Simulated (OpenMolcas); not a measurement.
# GeH4O2 (SMILES [OH][GeH2][OH]): a chain of runs, part 3 of 3

OpenMolcas 26.06. The steps go on from the part before.

**6. The energy along one coordinate at MC-PDFT[tPBE](2,2)/ANO-RCC-VDZP (DKH2, RICD fitting) (run 5)**

Contents of step5.input:

```
>>> COPY $CurrDir/step2.RasOrb $Project.RasOrb
>>> ForEach K in (1, 2, 3, 4, 5, 6, 7, 8, 9)

&GATEWAY
  COORD
  $CurrDir/point$K.xyz
  BASIS
  ANO-RCC-VDZP
  GROUP
  NoSym
  RICD

&SEWARD

&RASSCF
  FILEORB
  $Project.RasOrb
  SPIN
  1
  NACTEL
  2 0 0
  INACTIVE
  25
  RAS2
  2
  ORBLISTING
  Nothing

&MCPDFT
  KSDFT
  T:PBE
>>> EndDo
```

The run is started by

```
$ export MOLCAS_MEM=1860
$ pymolcas step5.input > step5.log
```

The log of the run:

```text
--- Start Module: gateway ---

                                              &GATEWAY

                       available to each process: 1.9 GB of memory, 1 thread

++    Symmetry information:
      ---------------------

                    Character Table for C1

                             E
                    a        1  x, y, xy, Rz, z, xz, Ry, yz, Rx, I
--

++    Basis set information:
      ----------------------

      Basis set label: O.ANO-RCC...3S2P1D.

      Electronic valence basis set:
      ------------------
      Associated Effective Charge   8.000000 au
      Associated Actual Charge      8.000000 au
      Nuclear Model: Point charge

      Shell  nPrim  nBasis  Cartesian Spherical Contaminant
         s      14       3        X
         p       9       2        X
         d       4       1                 X

      Basis set label: GE.ANO-RCC...5S4P2D.

      Electronic valence basis set:
      ------------------
      Associated Effective Charge  32.000000 au
      Associated Actual Charge     32.000000 au
      Nuclear Model: Point charge

      Shell  nPrim  nBasis  Cartesian Spherical Contaminant
         s      20       5        X
         p      17       4        X
         d      11       2                 X

      Basis set label: O.ANO-RCC...3S2P1D.

      Electronic valence basis set:
      ------------------
      Associated Effective Charge   8.000000 au
      Associated Actual Charge      8.000000 au
      Nuclear Model: Point charge

      Shell  nPrim  nBasis  Cartesian Spherical Contaminant
         s      14       3        X
         p       9       2        X
         d       4       1                 X

      Basis set label: H.ANO-RCC...2S1P.

      Electronic valence basis set:
      ------------------
      Associated Effective Charge   1.000000 au
      Associated Actual Charge      1.000000 au
      Nuclear Model: Point charge

      Shell  nPrim  nBasis  Cartesian Spherical Contaminant
         s       8       2        X
         p       4       1        X
--

++    Molecular structure info:
      -------------------------

                    ************************************************
                    **** Cartesian Coordinates / bohr, angstrom ****
                    ************************************************

     Center  Label                x              y              z                     x              y              z
        1      O1              -2.531687      -0.636163      -0.238003             -1.339711      -0.336643      -0.125946
        2      GE2              0.044409       0.712427       0.576933              0.023500       0.377000       0.305300
        3      O3               2.546217      -1.509702       0.757024              1.347400      -0.798900       0.400600
        4      H4              -2.803052      -0.641265      -2.029842             -1.483311      -0.339343      -1.074146
        5      H5               0.686726       2.759945      -1.396697              0.363400       1.460500      -0.739100
        6      H6              -0.325978       1.631023       3.283021             -0.172500       0.863100       1.737300
        7      H7               3.071939      -2.145217      -0.857558              1.625600      -1.135200      -0.453800

                    ***************************************
                    *    InterNuclear Distances / bohr    *
                    ***************************************

               1 O1            2 GE2           3 O3            4 H4            5 H5            6 H6
    1 O1       0.000000
    2 GE2      3.019782        0.000000
    3 O3       5.247691        3.351020        0.000000
    4 H4       1.812277        4.090940        6.093889        0.000000
    5 H5       4.820198        2.915496        5.130897        4.914026        0.000000
    6 H6       4.733170        2.881652        4.949173        6.286947        4.919329        0.000000
    7 H7       5.836241        4.403389        1.813047        6.176701        5.480924        6.553642

               7 H7
    7 H7       0.000000

                    *******************************************
                    *    InterNuclear Distances / angstrom    *
                    *******************************************

               1 O1            2 GE2           3 O3            4 H4            5 H5            6 H6
    1 O1       0.000000
    2 GE2      1.598000        0.000000
    3 O3       2.776958        1.773283        0.000000
    4 H4       0.959016        2.164832        3.224747        0.000000
    5 H5       2.550739        1.542814        2.715154        2.600391        0.000000
    6 H6       2.504686        1.524904        2.618990        3.326909        2.603197        0.000000
    7 H7       3.088406        2.330173        0.959423        3.268569        2.900380        3.468038

               7 H7
    7 H7       0.000000

                    **************************************
                    *    Valence Bond Angles / degree    *
                    **************************************
                          Atom centers                 Phi
                      5 H5       2 GE2      6 H6       116.11
--

            Nuclear Potential Energy            229.63329140 au

--- Stop Module: gateway /rc=_RC_ALL_IS_WELL_ ---
--- Module gateway spent 2 seconds ---

--- Start Module: seward ---

                                              &SEWARD

                       available to each process: 1.9 GB of memory, 1 thread

[... 135 lines left out ...]
      Convergence after 20 iterations
[... 12 lines left out ...]
      conf/sym  11     Coeff  Weight
[... 14 lines left out ...]
      RASSCF energy for state  1                  -2249.26337230
[... 42 lines left out ...]
      Dipole Moment (debye):
[... 116 lines left out ...]
      Wave function energy weight                0.00
[... 263 lines left out ...]
      Nuclear repulsion energy =  219.66411986
[... 90 lines left out ...]
      printout of CI-coefficients larger than  0.05 for root  1
[... 9 lines left out ...]
      *                                                    Final results                                                     *
[... 19 lines left out ...]
::    RASSCF root number  1 Total energy:  -2249.28610372
[... 90 lines left out ...]
      Spin density orbitals for root   1 are written to the SPDORB.1 file
[... 117 lines left out ...]
      Total MCPDFT energy for state   1                                 -2251.29971029
[... 282 lines left out ...]
      Convergence after 16 iterations
[... 12 lines left out ...]
      conf/sym  11     Coeff  Weight
[... 14 lines left out ...]
      RASSCF energy for state  1                  -2249.27636417
[... 42 lines left out ...]
      Dipole Moment (debye):
[... 116 lines left out ...]
      Wave function energy weight                0.00
[... 263 lines left out ...]
      Nuclear repulsion energy =  201.28972082
[... 90 lines left out ...]
      printout of CI-coefficients larger than  0.05 for root  1
[... 9 lines left out ...]
      *                                                    Final results                                                     *
[... 19 lines left out ...]
::    RASSCF root number  1 Total energy:  -2249.24324115
[... 90 lines left out ...]
      Spin density orbitals for root   1 are written to the SPDORB.1 file
[... 117 lines left out ...]
      Total MCPDFT energy for state   1                                 -2251.25944450
[... 281 lines left out ...]
      Convergence after 23 iterations
[... 12 lines left out ...]
      conf/sym  11     Coeff  Weight
[... 14 lines left out ...]
      RASSCF energy for state  1                  -2249.20093811
[... 42 lines left out ...]
      Dipole Moment (debye):
[... 116 lines left out ...]
      Wave function energy weight                0.00
[... 263 lines left out ...]
      Nuclear repulsion energy =  181.00446064
[... 90 lines left out ...]
      printout of CI-coefficients larger than  0.05 for root  1
[... 9 lines left out ...]
      *                                                    Final results                                                     *
[... 19 lines left out ...]
::    RASSCF root number  1 Total energy:  -2249.17022249
[... 90 lines left out ...]
      Spin density orbitals for root   1 are written to the SPDORB.1 file
[... 117 lines left out ...]
      Total MCPDFT energy for state   1                                 -2251.16804069
[... 281 lines left out ...]
      Convergence after 16 iterations
[... 12 lines left out ...]
      conf/sym  11     Coeff  Weight
[... 14 lines left out ...]
      RASSCF energy for state  1                  -2249.15757743
[... 42 lines left out ...]
      Dipole Moment (debye):
[... 116 lines left out ...]
      Wave function energy weight                0.00
[... 263 lines left out ...]
      Nuclear repulsion energy =  163.77256024
[... 90 lines left out ...]
      printout of CI-coefficients larger than  0.05 for root  1
[... 9 lines left out ...]
      *                                                    Final results                                                     *
[... 19 lines left out ...]
::    RASSCF root number  1 Total energy:  -2249.15400777
[... 90 lines left out ...]
      Spin density orbitals for root   1 are written to the SPDORB.1 file
[... 117 lines left out ...]
      Total MCPDFT energy for state   1                                 -2251.13576119
[... 283 lines left out ...]
      Convergence after  7 iterations
[... 12 lines left out ...]
      conf/sym  11     Coeff  Weight
[... 14 lines left out ...]
      RASSCF energy for state  1                  -2249.15335044
[... 42 lines left out ...]
      Dipole Moment (debye):
[... 26 lines left out ...]
      Total       -0.3467   0.5913  -0.7732   0.3463  -0.0861  -0.0613   0.3297
--

      Natural Bond Order analysis for root number:  1

++    Natural Bond Order analysis
      ---------------------------
      Based on LoProp computed density
      -------------------------------------------------------------------------------------
      Atom A       Atom B       Bond Order
      -------------------------------------------------------------------------------------
      NBO located      0.998 non-bonded electrons on atom O1
      NBO located      1.003 non-bonded electrons on atom GE2
      NBO located      0.996 non-bonded electrons on atom GE2
      NBO located      1.001 non-bonded electrons on atom GE2
      NBO located      0.998 non-bonded electrons on atom GE2
      NBO located      0.998 non-bonded electrons on atom GE2
      NBO located      0.998 non-bonded electrons on atom GE2
      NBO located      0.999 non-bonded electrons on atom GE2
      NBO located      0.999 non-bonded electrons on atom GE2
      NBO located      1.000 non-bonded electrons on atom GE2
      NBO located      1.000 non-bonded electrons on atom GE2
      NBO located      1.000 non-bonded electrons on atom GE2
      NBO located      1.000 non-bonded electrons on atom GE2
      NBO located      1.000 non-bonded electrons on atom GE2
      NBO located      1.000 non-bonded electrons on atom GE2
      NBO located      0.999 non-bonded electrons on atom O3
      The remaining   11.325 electrons are to be considered as diffuse
--

--

      Average orbitals are written to the RASORB file
      Natural orbitals for root   1 are written to the RASORB.1 file
      Spin density orbitals for root   1 are written to the SPDORB.1 file

--- Stop Module: rasscf /rc=_RC_ALL_IS_WELL_ ---
--- Module rasscf spent 1 second ---

--- Start Module: mcpdft ---

                                              &MCPDFT

                       available to each process: 1.9 GB of memory, 1 thread

 ###############################################################################
 ###    WARNING: Deprecation warning: KSDF should be replaced                ###
 ###    with FUNC keyword                                                    ###
 ###############################################################################

++    Wave function specifications:
      -----------------------------

      Number of closed shell electrons          50
      Number of electrons in active shells       2
      Max number of holes in RAS1 space          0
      Max nr of electrons in RAS3 space          0
      Number of inactive orbitals               25
      Number of active orbitals                  2
      Number of secondary orbitals              48
      Spin quantum number                      0.0
      State symmetry                             1
      Number of CSFs                             3
      Number of RASSCF root(s) available         1
--

++    Orbital specifications:
      -----------------------

      Symmetry species                           1
                                                 a
      Frozen orbitals                            0
      Inactive orbitals                         25
      Active orbitals                            2
      RAS1 orbitals                              0
      RAS2 orbitals                              2
      RAS3 orbitals                              0
      Secondary orbitals                        48
      Deleted orbitals                           0
      Number of basis functions                 75
--

++    MCPDFT specifications:
      ----------------------

      Cholesky decomposition                     On
      Type of calculation                        MC-PDFT
      On-Top Functional                          T:PBE
      Exchange scaling factor                    1.00
      Correlation scaling factor                 1.00
      Wave function energy weight                0.00
--

      Numerical integration parameters
      --------------------------------
      Radial quadrature type:                         MHL
      Size of radial grid:                            75
      Lebedev angular grid:                           29
      Angular grid pruned with the crowding factor:  3.00E+00
                                 and fading factor:  6.00E+00
      Screening threshold for integral computation:   1.00E-11
      Radial quadrature accuracy:                     1.00E-25
      Maximum batch size:                             128
      AO values are stored on disk

++    DFT functional specifications:
      ------------------------------
      Using Libxc version: 6.2.2
      Please cite the following reference:
      S. Lehtola, C. Steigemann, M. J.T. Oliveira, and M. A.L. Marques.,  SoftwareX 7, 1–5 (2018) doi:10.1016/j.softx.2017.11.002

      * Perdew, Burke & Ernzerhof
        - J. P. Perdew, K. Burke, and M. Ernzerhof.,  Phys. Rev. Lett. 77, 3865 (1996) doi:10.1103/PhysRevLett.77.3865
        - J. P. Perdew, K. Burke, and M. Ernzerhof.,  Phys. Rev. Lett. 78, 1396 (1997) doi:10.1103/PhysRevLett.78.1396
      * Perdew, Burke & Ernzerhof
        - J. P. Perdew, K. Burke, and M. Ernzerhof.,  Phys. Rev. Lett. 77, 3865 (1996) doi:10.1103/PhysRevLett.77.3865
        - J. P. Perdew, K. Burke, and M. Ernzerhof.,  Phys. Rev. Lett. 78, 1396 (1997) doi:10.1103/PhysRevLett.78.1396
--
   File JOBOLD not found -- use JOBIPH.
      The MO-coefficients are taken from the file:
      JOBIPH
 Reference MC-SCF energies taken from JOBIPH

++    MC-PDFT RESULTS, STATE 0001
      ---------------------------

      MCSCF reference energy                                            -2249.15335044

      Integrated total density:                                                 52.000
      Integrated alpha density before functional transformation:                26.000
      Integrated  beta density before functional transformation:                26.000
      Integrated alpha density  after functional transformation:                26.997
      Integrated  beta density  after functional transformation:                25.003
      Integrated alpha tau     before functional transformation:                 0.000
      Integrated  beta tau     before functional transformation:                 0.000
      Integrated alpha tau      after functional transformation:                 0.000
      Integrated  beta tau      after functional transformation:                 0.000
      NOTE:
      Densities after transformation are intermediate quantities
      and should not be interpreted as real spin densities

      Exchange energy scaling factor                                          1.000000
      Correlation energy scaling factor                                       1.000000

      Integrated alpha exchange energy                                      -48.712712
      Integrated beta  exchange energy                                      -47.629628
      Integrated  correlation   energy                                       -2.168065

      Nuclear Repulsion energy                                            155.10538175
      CASSCF contribution energy                                        -2152.62412042
      On-top energy                                                       -98.51040558

      Total MCPDFT energy for state   1                                 -2251.13452599
--

::    MCPDFT root number  1 Total energy:  -2251.13452599

--- Stop Module: mcpdft /rc=_RC_ALL_IS_WELL_ ---

>>> END FOREACH

.##################.
.# Happy landing! #.
.##################.

    Timing: Wall=70.53 User=62.41 System=7.47
```

Run time: 71 s. Hardware: 1 thread of Intel Xeon 6975P-C (Granite Rapids), shared host; peak memory 0.24 GiB.

The scan, from its lowest point:

| Ge2–O1 (Å) | energy (kJ/mol) |
| --- | --- |
| 1.598 | 62.2 |
| 1.776 | 0.0 |
| 1.953 | 21.9 |
| 2.220 | 105.7 |
| 2.575 | 226.7 |
| 3.019 | 345.7 |
| 3.551 | 410.7 |
| 4.262 | 430.4 |
| 5.327 | 433.7 |

**7. What came out**

The summary covers parts 1 to 3.

| quantity | value |
| --- | --- |
| run 1, HF/ANO-RCC-MB: total energy | -2249.01476 Eh |
| run 1, HF/ANO-RCC-MB: dipole moment | 3.03 D |
| run 1, HF/ANO-RCC-MB: HOMO energy | -12.86 eV |
| run 1, HF/ANO-RCC-MB: LUMO energy | 5.84 eV |
| run 1, HF/ANO-RCC-MB: HOMO–LUMO gap | 18.69 eV |
| run 2, CASSCF(2,2)/ANO-RCC-VDZP: total energy | -2249.28610 Eh |
| run 2, CASSCF(2,2)/ANO-RCC-VDZP: dipole moment (CASSCF density) | 3.01 D |
| run 3, CASPT2(2,2)/ANO-RCC-VDZP: lowest energy of the scan | -2249.94445 Eh |
| run 4, SC-NEVPT2(2,2)/ANO-RCC-VDZP: lowest energy of the scan | -2249.94282 Eh |
| run 5, MC-PDFT[tPBE](2,2)/ANO-RCC-VDZP: lowest energy of the scan | -2251.29971 Eh |

**Reading.** Mulliken charges (run 1, HF/ANO-RCC-MB) run from -0.79 on O1 to +1.04 on Ge2. Mulliken charges (run 2, CASSCF(2,2)/ANO-RCC-VDZP) run from -0.70 on O3 to +1.61 on Ge2; they depend strongly on the basis.
